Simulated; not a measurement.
# CO on InAs (111)

This session takes InAs and sets out to find where and how strongly CO adsorbs.

The COD entry's cell or inner coordinates are ideal or old and differ from later refinements, so a difference from it is no clean test against experiment.

Computed with an electronic-structure code (DFT PBEsol, scalar-relativistic, plane waves, PAW, unless a step's input says otherwise).

4 further runs of the same task are left out: 1 that didn't finish, 3 set aside as unsound or not needed.

## Step 1: The structure to begin with

It takes space group P3m1 (No. 156, trigonal). The conventional cell has a = 4.304 Å, b = 4.304 Å, c = 24.908 Å, α = 90.00°, β = 90.00°, γ = 120.00°. Around As (site symmetry 3m) lie 3 In at 2.64 Å. In (site symmetry 3m) has 4 As at 2.64 Å as nearest neighbours. As (site symmetry 3m) has 4 In at 2.62 to 2.64 Å as nearest neighbours. Around In (site symmetry 3m) lie 4 As at 2.62 to 2.76 Å. Around As (site symmetry 3m) lie 4 In at 2.60 to 2.76 Å. In (site symmetry 3m) is surrounded by 3 As at 2.60 Å.

As a file:

```cif
data_structure
_symmetry_space_group_name_H-M 'P3m1'
_symmetry_Int_Tables_number 156
_cell_length_a 4.3045
_cell_length_b 4.3045
_cell_length_c 24.9079
_cell_angle_alpha 90.000
_cell_angle_beta 90.000
_cell_angle_gamma 120.000
_cell_volume 399.68
loop_
_atom_site_label
_atom_site_type_symbol
_atom_site_symmetry_multiplicity
_atom_site_Wyckoff_symbol
_atom_site_fract_x
_atom_site_fract_y
_atom_site_fract_z
_atom_site_occupancy
As1 As 1 a 0.00000 0.00000 0.34126 1
In1 In 1 b 0.33333 0.66667 0.37653 1
As2 As 1 b 0.33333 0.66667 0.48236 1
In2 In 1 c 0.66667 0.33333 0.51520 1
As3 As 1 c 0.66667 0.33333 0.62603 1
In3 In 1 a 0.00000 0.00000 0.65633 1
```

Planes are indexed in the bulk's conventional cell (F-43m (No. 216)), a = 6.087 Å, b = 6.087 Å, c = 6.087 Å, α = 90.00°, β = 90.00°, γ = 90.00°.

It is a (111) slab, 7.9 Å thick as cut, with 17 Å of vacuum; its outer planes are In (top) and As (bottom). An earlier relaxation, lower half held, gave -31014.6035 eV, work function 3.30 eV (top face), 5.62 eV (bottom face), dipole along +c 0.206 e·Å per cell.

## Step 2: Start: CO, top (In)

The input, input.yaml:

```yaml
crystal:
  lattice:
    - [4.3044884351, 0.0, 0.0]
    - [-2.1522442175, 3.7277963351, 0.0]
    - [0.0, 0.0, 28.0578502022]
  atoms:
    - { symbol: As, position: [0.0, 0.0, 0.3029455193] }
    - { symbol: In, position: [0.3333333333, 0.6666666667, 0.3342611766] }
    - { symbol: As, position: [0.3333333333, 0.6666666667, 0.4282081487] }
    - { symbol: In, position: [0.6666666667, 0.3333333333, 0.457363616] }
    - { symbol: As, position: [0.6666666667, 0.3333333333, 0.5557490709] }
    - { symbol: In, position: [0.0, 0.0, 0.5826480018] }
    - { symbol: C, position: [0.0, 0.0, 0.6624830563] }
    - { symbol: O, position: [0.0, 0.0, 0.703469803] }
basis:
  ecutwfc: 420
kpoints:
  mp_grid: { grid: [9, 9, 1] }
hamiltonian:
  xc: pbesol
scf:
  occupations: { method: gaussian, width: 0.1 }
output:
  forces: true
  eigenvalues: true
  write_density: true
  write_potential: true
  elf: true
  volumetric_format: npy
relax:
  adjacent_minimum: "off"
  f_tol: 0.03
  max_steps: 70
  constraints: [{ sites: [0, 1, 2] }]
efield:
  axis: 3
  dipole_correction: true
  ramp_width: 0.04
```

Launch:

```
> dft run input.yaml --threads 2 --pin off --max-ram 6144MiB --backend cpu --events-out ev --progress --plain --runs-dir out
```

Standard output:

```text
Warning: RAYON_NUM_THREADS=2 ignored (pool sized by the plan → 2); use --threads N
Engine: dft, aarch64-unknown-linux-gnu
Pseudopotentials: kind: paw
Pseudopotential: As, paw, valence charge 15, recommended cutoff 420 eV (normal), As.paw
Pseudopotential: In, paw, valence charge 13, recommended cutoff 420 eV (normal), In.paw
Pseudopotential: C, paw, valence charge 4, recommended cutoff 420 eV (normal), C.paw
Pseudopotential: O, paw, valence charge 6, recommended cutoff 420 eV (normal), O.paw
Functional definition: PBEsol
  exchange = pbesol_x
  correlation = pbesol_c
Crystal: 8 atoms, lattice volume = 450.223 Å³
Basis set: ecut = 420 eV, 8763 PW (Γ), exchange–correlation on 60×60×384 points (8 copies of the dense FFT grid, shifted against one another)
Bands: 57, of which v1, the nominal top of the filled ones, is band 47 counted from 1 (46 counted from 0)
Symmetry: 6 space group operations
Space group: P3m1 (ITA 156), of the structure as read, at distance tolerance 7.7e-5 Å
k-points: 12 of 81 (time reversal used)
Non-local potential: As, projectors of the file, l = 0: 2, l = 1: 2, l = 2: 3, l = 3: 1
Non-local potential: In, projectors of the file, l = 0: 2, l = 1: 2, l = 2: 2, l = 3: 2
Non-local potential: C, projectors of the file, l = 0: 2, l = 1: 2, l = 2: 1
Non-local potential: O, projectors of the file, l = 0: 2, l = 1: 2, l = 2: 1
PAW form: soft (Blöchl's): semilocal exchange-correlation on the pseudo side does not see the compensation charge
PAW frozen core: As, regenerated for the run's functional, and the local potential with it (the file was generated under x = pbe(κ = 0.804, μ = 0.2195149727645171), c = pbe(β = 0.06672455060314922))
PAW frozen core: In, regenerated for the run's functional, and the local potential with it (the file was generated under x = pbe(κ = 0.804, μ = 0.2195149727645171), c = pbe(β = 0.06672455060314922))
PAW frozen core: C, regenerated for the run's functional, and the local potential with it (the file was generated under x = pbe(κ = 0.804, μ = 0.2195149727645171), c = pbe(β = 0.06672455060314922))
PAW frozen core: O, regenerated for the run's functional, and the local potential with it (the file was generated under x = pbe(κ = 0.804, μ = 0.2195149727645171), c = pbe(β = 0.06672455060314922))
PAW one-centre angular grid: As, 590 points (default); XC on 64 Gauss nodes
PAW one-centre angular grid: In, 590 points (default); XC on 64 Gauss nodes
PAW one-centre angular grid: C, 110 points (default); XC on 64 Gauss nodes
PAW one-centre angular grid: O, 110 points (default); XC on 64 Gauss nodes
Initial density: superposition of atomic densities (neutral atoms: chi_scale 0, normalization atom), corrected by the library's trained network
Initial wavefunctions: pseudopotential atomic-orbital guess
Functional: x = pbesol(κ = 0.804, μ = 0.12345679012345678), c = pbesol(β = 0.046)
SCF iter   1: F=—  HF=-31820.683138 eV  |F-HF|=—  |Δ(HF+E_count)|=         —  Δρ=9.19e-3  dr2=6.30e0  ethr=1.77e-3  p=-0.055 e·Å  D=-2.21e-2 V/Å  ΔV_dip=0.62 eV  dr2_dipole=4.35e0  V_vac-E_F(+/−)=5.91/5.29 eV  ⟨swp⟩=7.3  Hψ=2927  notcnv=0  defer=1
efield: sawtooth ramp at fractional position 0.9832 (placed from the atoms, in the widest stretch of the axis that holds none; the zero of the levels goes with the place), width 0.0400; the density the first Hamiltonian is built on has a dipole p = -0.055 e·Å; the dipole correction subtracts the counter field D = -2.21e-2 V/Å, which shifts the + side's vacuum level by +0.62 eV against the − side's; the planar-averaged density in the ramp window peaks in size at 3.6e-6 e/Å³
preconditioner: auto → LDOS  [insulator: Δε(μ)=0.168 eV  Ē_g=12.934 eV  σ=0.100 eV  W_gap=0.76  n_scr=84 (ndim 8)  ℏωp=13.8 eV  f_vac=0.545  D(μ)=0.19/eV (n_scr^D=2)  ε∞_Penn≈2.1  β→1.0]
SCF iter   2: F=—  HF=-31841.291863 eV  |F-HF|=—  |Δ(HF+E_count)|=    2.06e1  Δρ=8.36e-2  dr2=8.80e2  ethr=1.77e-3  p=0.839 e·Å  D=3.37e-1 V/Å  ΔV_dip=-9.46 eV  dr2_dipole=7.25e2  V_vac-E_F(+/−)=-1.36/8.10 eV  ⟨swp⟩=10.3  Hψ=2229  notcnv=0  defer=49  recentre
SCF iter   3: F=—  HF=-31820.568739 eV  |F-HF|=—  |Δ(HF+E_count)|=    2.07e1  Δρ=7.24e-3  dr2=5.34e0  ethr=1.77e-3  p=-0.031 e·Å  D=-1.26e-2 V/Å  ΔV_dip=0.35 eV  dr2_dipole=3.69e0  V_vac-E_F(+/−)=5.71/5.36 eV  ⟨swp⟩=5.4  Hψ=1837  notcnv=0  defer=40
SCF iter   4: F=—  HF=-31820.425670 eV  |F-HF|=—  |Δ(HF+E_count)|=   1.43e-1  Δρ=6.90e-3  dr2=3.78e0  ethr=1.77e-3  p=-0.058 e·Å  D=-2.32e-2 V/Å  ΔV_dip=0.65 eV  dr2_dipole=2.83e0  V_vac-E_F(+/−)=6.12/5.47 eV  ⟨swp⟩=1.6  Hψ=799  notcnv=0  defer=42
SCF iter   5: F=—  HF=-31820.234273 eV  |F-HF|=—  |Δ(HF+E_count)|=   1.91e-1  Δρ=1.54e-3  dr2=1.19e-1  ethr=1.77e-3  p=-0.005 e·Å  D=-2.18e-3 V/Å  ΔV_dip=0.06 eV  dr2_dipole=2.62e-2  V_vac-E_F(+/−)=5.86/5.80 eV  ⟨swp⟩=3.2  Hψ=731  notcnv=0  defer=42
SCF iter   6: F=—  HF=-31820.213270 eV  |F-HF|=—  |Δ(HF+E_count)|=   2.10e-2  Δρ=1.96e-3  dr2=3.92e-1  ethr=1.26e-4  p=0.057 e·Å  D=2.28e-2 V/Å  ΔV_dip=-0.64 eV  dr2_dipole=3.34e-1  V_vac-E_F(+/−)=5.09/5.73 eV  ⟨swp⟩=2.4  Hψ=948  notcnv=0  defer=39
SCF iter   7: F=—  HF=-31820.199215 eV  |F-HF|=—  |Δ(HF+E_count)|=   1.41e-2  Δρ=3.32e-3  dr2=8.51e-1  ethr=1.26e-4  p=0.139 e·Å  D=5.59e-2 V/Å  ΔV_dip=-1.57 eV  dr2_dipole=4.60e-1  V_vac-E_F(+/−)=4.32/5.89 eV  ⟨swp⟩=2.4  Hψ=805  notcnv=0  defer=39
SCF iter   8: F=—  HF=-31820.193441 eV  |F-HF|=—  |Δ(HF+E_count)|=   5.77e-3  Δρ=1.62e-3  dr2=2.11e-1  ethr=1.26e-4  p=0.163 e·Å  D=6.53e-2 V/Å  ΔV_dip=-1.83 eV  dr2_dipole=1.44e-1  V_vac-E_F(+/−)=3.90/5.73 eV  ⟨swp⟩=1.1  Hψ=768  notcnv=0  defer=40
SCF iter   9: F=—  HF=-31820.191573 eV  |F-HF|=—  |Δ(HF+E_count)|=   1.87e-3  Δρ=1.31e-3  dr2=1.36e-1  ethr=1.26e-4  p=0.169 e·Å  D=6.79e-2 V/Å  ΔV_dip=-1.90 eV  dr2_dipole=9.35e-2  V_vac-E_F(+/−)=3.84/5.75 eV  ⟨swp⟩=1.0  Hψ=663  notcnv=0  defer=40
SCF iter  10: F=—  HF=-31820.189661 eV  |F-HF|=—  |Δ(HF+E_count)|=   1.91e-3  Δρ=8.43e-4  dr2=5.40e-2  ethr=1.26e-4  p=0.185 e·Å  D=7.42e-2 V/Å  ΔV_dip=-2.08 eV  dr2_dipole=3.55e-2  V_vac-E_F(+/−)=3.69/5.77 eV  ⟨swp⟩=1.0  Hψ=637  notcnv=0  defer=40
SCF iter  11: F=—  HF=-31820.188746 eV  |F-HF|=—  |Δ(HF+E_count)|=   9.14e-4  Δρ=2.60e-4  dr2=5.22e-3  ethr=5.74e-5  p=0.193 e·Å  D=7.74e-2 V/Å  ΔV_dip=-2.17 eV  dr2_dipole=3.41e-3  V_vac-E_F(+/−)=3.62/5.80 eV  ⟨swp⟩=1.0  Hψ=637  notcnv=0  defer=40
SCF iter  12: F=—  HF=-31820.188532 eV  |F-HF|=—  |Δ(HF+E_count)|=   2.14e-4  Δρ=3.32e-5  dr2=1.02e-4  ethr=5.55e-6  p=0.195 e·Å  D=7.83e-2 V/Å  ΔV_dip=-2.20 eV  dr2_dipole=6.37e-5  V_vac-E_F(+/−)=3.61/5.81 eV  ⟨swp⟩=1.0  Hψ=645  notcnv=0  defer=40
SCF iter  13: F=-31820.188526 eV  HF=-31820.188533 eV  |F-HF|=7.05e-6  |Δ(HF+E_count)|=   4.59e-7  Δρ=1.09e-5  dr2=5.23e-6  ethr=2.39e-8  p=0.195 e·Å  D=7.83e-2 V/Å  ΔV_dip=-2.20 eV  dr2_dipole=2.90e-6  V_vac-E_F(+/−)=3.61/5.81 eV  ⟨swp⟩=22.1  Hψ=6282  notcnv=0
SCF 1 converged in 13 iterations: F = -31820.188526 eV  dr2 = 5.23e-6
relax step   1: F+E_penalty+E_count = -31820.18852553 eV  Δ(F+E_penalty+E_count) = +0.000e0 eV  max|allowed force component| = 4.818e-1 eV/Å  Δτ_max = 0.0000 Å  (13 SCF iters, dr2 threshold 2.25e-5 eV, accepted)
[... 11 lines left out ...]
relax step   2: F+E_penalty+E_count = -31820.20154599 eV  Δ(F+E_penalty+E_count) = -1.302e-2 eV  max|allowed force component| = 2.161e-1 eV/Å  Δτ_max = 0.0561 Å  (5 SCF iters, dr2 threshold 1.45e-5 eV, accepted)
[... 11 lines left out ...]
relax step   3: F+E_penalty+E_count = -31820.20547150 eV  Δ(F+E_penalty+E_count) = -3.926e-3 eV  max|allowed force component| = 8.245e-2 eV/Å  Δτ_max = 0.0343 Å  (7 SCF iters, dr2 threshold 2.92e-6 eV, accepted)
[... 10 lines left out ...]
relax step   4: F+E_penalty+E_count = -31820.20468732 eV  Δ(F+E_penalty+E_count) = +7.842e-4 eV  max|allowed force component| = 5.086e-1 eV/Å  Δτ_max = 0.0130 Å  (7 SCF iters, dr2 threshold 9.90e-7 eV, rejected (line search))
[... 15 lines left out ...]
relax step   5: F+E_penalty+E_count = -31820.20587514 eV  Δ(F+E_penalty+E_count) = -4.036e-4 eV  max|allowed force component| = 2.222e-2 eV/Å  Δτ_max = 0.0063 Å  (10 SCF iters, accepted)
WARN: The output density's exchange-correlation potential varies sharply where the density is thin. Do not read a vacuum level from v_tot or v_xc, or from such a field of the output density. On a cell that repeats whose density bears no net charge and no dipole along the vacuum's axis use v_es (v_loc + v_h of the components); under efield.dipole_correction with no amplitude use v_es + v_field, which holds any external_charges[].barrier, or the levels of the report's work_function block, which leave it out; under a non-zero efield.amplitude the vacuum is tilted and has no level; on a cell that repeats and bears such a dipole with no correction it is tilted too, and efield.dipole_correction with no amplitude gives each side of its ramp a level where efield: is served; in a cell that repeats whose density bears a net charge (total_charge, or a fill off its count) it is curved and has none; of a slab under crystal.periodic whose density bears no net charge use v_es, which has a level on each side, short of where the two are joined; of another it falls or rises all the way out and has none; of a slab beside external_charges read slab_vacuum_level instead, which it has where they leave it neutral. The grid or the basis barely resolves most such structure, and the values can differ between equally converged runs; as a rule a tighter scf.convergence.dr2_threshold does not remove it. Where the density itself ripples (under the LDA too) a higher basis.ecutwfc lessens it. The files hold the spikes' plane waves up to the density's cutoff. Files: v_tot_of_output_density and the like, and their columns of v_z.tsv (output.write_potential); v_xc_of_output_density and the like, and their columns of v_comp_z.tsv (output.write_potential_components). Measured: with its Gaussian average of σ = 0.25 Å subtracted twice, the exchange-correlation potential is over 0.1 eV at 829 of the grid points where the equally averaged density (valence and model cores) is under 1e-3 e/Å³, and 1.35 eV at the most among them, at an averaged density of 9.6e-4 e/Å³. The input density's (outcome.potential() and, of a run that writes arrays, v_tot and v_xc) is over 0.1 eV, so measured, at 795 points of its own thin density, 1.34 eV at the most. See output.write_potential in the manual, Limitations
SCF converged after 10 iterations
Free energy (F): -31820.205875 eV
Harris-Foulkes:  -31820.205875 eV  (|F-HF|=5.35e-9)
Internal energy: -31820.182562 eV  (E = F + TS)
E sigma→0 (E₀):  -31820.194219 eV
Entropy (-TS):   -0.023313 eV (-2.914 meV/atom)
Fermi energy:    0.617848 eV
Dipole field:    D = 0.081638 V/Å  (p = 0.203124 e·Å, saw-weighted, corrected)
Work function:   Φ+ = 3.5215 eV   Φ− = 5.8121 eV
Levels:          The Fermi level and band energies are counted from a zero that moves with the ramp; work functions are not
--- Per-component energies (eV) ---
  E_band       = -1675.535682
  E_kinetic    = 1292.929428
  E_local      = -86550.022952  (includes V_loc(G=0)·N_el)
  E_nonlocal   = -822.529281
  E_hartree    = 42667.274588
  E_xc         = -990.500857
  E_vxc        = -681.237832  (∫ρ·V_xc dr)
  E_paw        = -17878.080357  (= ΣΔE_a)
  E_vpaw       = -256.646203  (= ΣTr[D̂ρ^β])
  E_aug_tail   = 0.002535  (compensation charges beyond the density's cutoff)
  E_efield     = 0.008291  (sawtooth field / dipole correction)
  E_vefield    = 7.422573  (∫n·V_field dr)
  E_ewald      = 30457.072660
  E_core_change = 3.663382  (= ΣΔE_core)
  E_smearing   = -0.023313  (= −TS)
  E_closure    = 0.000000  (closes the sum)
  Σ components = -31820.205875   (vs F -31820.205875, Δ=0.00e0)
--- Forces (eV/Å), atoms counted from 1 ---
  atom   1  As    -0.00000000    -0.00000000    -0.05104990
  atom   2  In    -0.00000000     0.00000000    -0.45735862
  atom   3  As     0.00000000    -0.00000000     0.50698980
  atom   4  In     0.00000000     0.00000000    -0.00059907
  atom   5  As    -0.00000000    -0.00000000     0.00940769
  atom   6  In    -0.00000000     0.00000000    -0.02222311
  atom   7  C      0.00000000     0.00000000     0.01251437
  atom   8  O      0.00000000     0.00000000     0.00232183
  max |Σ_I F_I| component: 2.99e-6 eV/Å
--- Band table (eV; the first three rows and the last of 12) ---
  k-point 0: bands = ["-35.4489", "-35.4489", "-35.4143", "-35.4143", "-35.4095", "-34.6439", "-34.6439", "-34.6359", "-34.6306", "-34.6306", "-33.8301", "-33.8301", "-33.7874", "-33.7874", "-33.7750", "-25.1282", "-15.0206", "-14.8586", "-14.8586", "-14.7662", "-14.7662", "-14.0821", "-13.9833", "-13.9833", "-13.8895", "-13.8895", "-13.3032", "-13.1666", "-13.1666", "-13.0772", "-13.0772", "-11.7926", "-10.8188", "-10.2737", "-9.5816", "-7.7891", "-7.7891", "-7.2491", "-4.3098", "-2.4113", "-1.1018", "-1.1018", "-0.5655", "-0.2063", "-0.2063", "0.4981", "0.9068", "0.9068", "1.3388", "1.4064", "1.4064", "2.0194", "3.2346", "3.7710", "4.1983", "4.1983", "4.4487"]
[... 3 lines left out ...]
--- Relaxed structure (5 steps of the walk, 4 accepted, 0 SCFs on fresh bases) ---
  F+E_penalty+E_count = -31820.20587514 eV   max|allowed force component| = 2.222e-2 eV/Å
  atoms:
    - { symbol: As, position: [0.0, 0.0, 0.30294551929999997] }
    - { symbol: In, position: [0.33333333333333337, 0.6666666666666666, 0.33426117659999993] }
    - { symbol: As, position: [0.33333333333333337, 0.6666666666666666, 0.42820814869999996] }
    - { symbol: In, position: [0.6666666666666667, 0.33333333333333326, 0.4570664617672864] }
    - { symbol: As, position: [0.6666666666666667, 0.33333333333333326, 0.5557476479847788] }
    - { symbol: In, position: [-3.4811093616218044e-21, 3.4811093616533024e-21, 0.5826355042041319] }
    - { symbol: C, position: [9.208407930078024e-19, -9.208407930077722e-19, 0.6657889840645236] }
    - { symbol: O, position: [8.95697980022056e-19, -8.956979800220284e-19, 0.7066854650810757] }
```

Wall time 1.7 min (2 threads of an Arm CPU, shared host); peak memory 0.79 GiB.

The steps of the relaxation:

```
step  energy from step 1 (eV/cell)  largest force component (eV/Å)
   1                        0.0000                          0.4818
   2                       -0.0130                          0.2161
   3                       -0.0169                          0.0825
   4                       -0.0162                          0.5086
   5                       -0.0173                          0.0222
```

Step 1 is the start. Step 4 was tried and not accepted.

The cell repeats along c, and a dipole correction in the vacuum removes the field between the copies.

Atoms 1, 2, 3 (counted from 1; the input counts from 0) are held at their places.

Read from this run: work function 3.52 eV (top face), 5.81 eV (bottom face); dipole along +c 0.203 e·Å per cell.

Density in a lattice plane of the grid's cell (edges 4.30 and 28.06 Å, at 0.000 of the third edge), which holds As and In and C and O.

Values in e/Å³, 12 rows by 6 columns:
```
 0.00  0.00  0.00  0.00  0.00  0.00
 0.00  0.00  0.00  0.00  0.00  0.00
 0.08  0.03  0.00  0.00  0.00  0.03
 1.63  0.61  0.04  0.01  0.04  0.61
12.63  2.02  0.20  0.14  0.20  2.02
 0.01  0.02  0.05  0.07  0.05  0.02
 0.02  0.04  0.15  0.27  0.15  0.04
 0.70  0.36  0.18  0.19  0.18  0.36
 0.11  0.06  0.02  0.01  0.02  0.06
 0.00  0.00  0.00  0.00  0.00  0.00
 0.00  0.00  0.00  0.00  0.00  0.00
 0.00  0.00  0.00  0.00  0.00  0.00
```
Columns run along the first of these edges and rows up along the second, over one cell in 6 and 12 even steps from the bottom left corner. Atoms in the plane (fractional): As at (0.00, 0.30), In at (1.00, 0.58), C at (0.00, 0.67), O at (0.00, 0.71).

ELF in the same plane.

Ten even steps from ' ' (0.00) to '@' (0.90):
```
            
            
            
            
**==      ==
--%%..  ..%%
@@@@::  ::@@
  ::------::
--::++++++::
    ......  
  ..==++==..
    --++--  
**++--::--++
--**++::++**
@@%%::  ::%%
..          
            
            
            
            
```
Columns run along the first of these edges and rows up along the second, over one cell in 6 and 20 even steps from the bottom left corner. Atoms in the plane (fractional): As at (0.00, 0.30), In at (1.00, 0.58), C at (0.00, 0.67), O at (0.00, 0.71).

Both are smooth fields of the valence electrons: close to the nuclei they are not physical.

Outside the cores ELF peaks at 0.95 on the C–In line, 0.8 Å from C; 0.91 beside O, off the lines to its neighbours, 0.7 Å from O; 0.87 beside As, off the lines to its neighbours, 1.3 Å from As.

(Part 1 of 2 ends here.)
